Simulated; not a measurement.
The system is CuO2.

```
Cu O
1.0
     1.41261   -5.21075    0.00000
     1.41261    5.21075    0.00000
     0.00000    0.00000    4.34342
Cu O
2 4
Direct
  0.16725 0.83275 0.75000
  0.83275 0.16725 0.25000
  0.78897 0.21103 0.75000
  0.21103 0.78897 0.25000
  0.55149 0.44851 0.75000
  0.44851 0.55149 0.25000
```

The cell comes from a database or a generator and needn't be the stable form of this composition.

Base run:

- Program: an electronic-structure code
- Functional: LDA
- Potentials or basis: built-in PAW
- Cutoff: 420 eV (not typed: the program's choice for these potentials)
- k mesh: 10 × 10 × 6
- Occupations: fermi-dirac, width 0.05 eV
- Spin: no spin polarisation

Its results: band gap on the k mesh none (metal or under the smearing width); pressure -14.9 GPa; largest force 0.791 eV/Å.

Task: The run is repeated on the same cell with these changes: functional from LDA to PBE. What comes out?

Result: Band gap on the k mesh none (metal or under the smearing width); pressure -1.7 GPa; largest force 0.249 eV/Å.

PBE binds less tightly than LDA, so the same cell stands under more pressure.

Caveats: the run has no spin polarisation; semilocal functionals often make such compounds metallic where correlation or magnetic order opens a gap, which also shifts bond lengths; the PAW data sets come from PBE, with cores solved anew for the run's functional, which leaves a small shift of forces and pressure (some runs).

Wall-clock times with 6 atoms in the input: PBE band structure, 19 s; LDA band structure, 27 s. They ran on 2 threads of Arm Neoverse V1. Launch command: `dft run input.yaml --threads 2 --pin off --max-ram 5632MiB --backend cpu --events-out ev --progress --plain --runs-dir out`. This isn't a like-for-like benchmark. The hosts were shared, and the program was a development build.
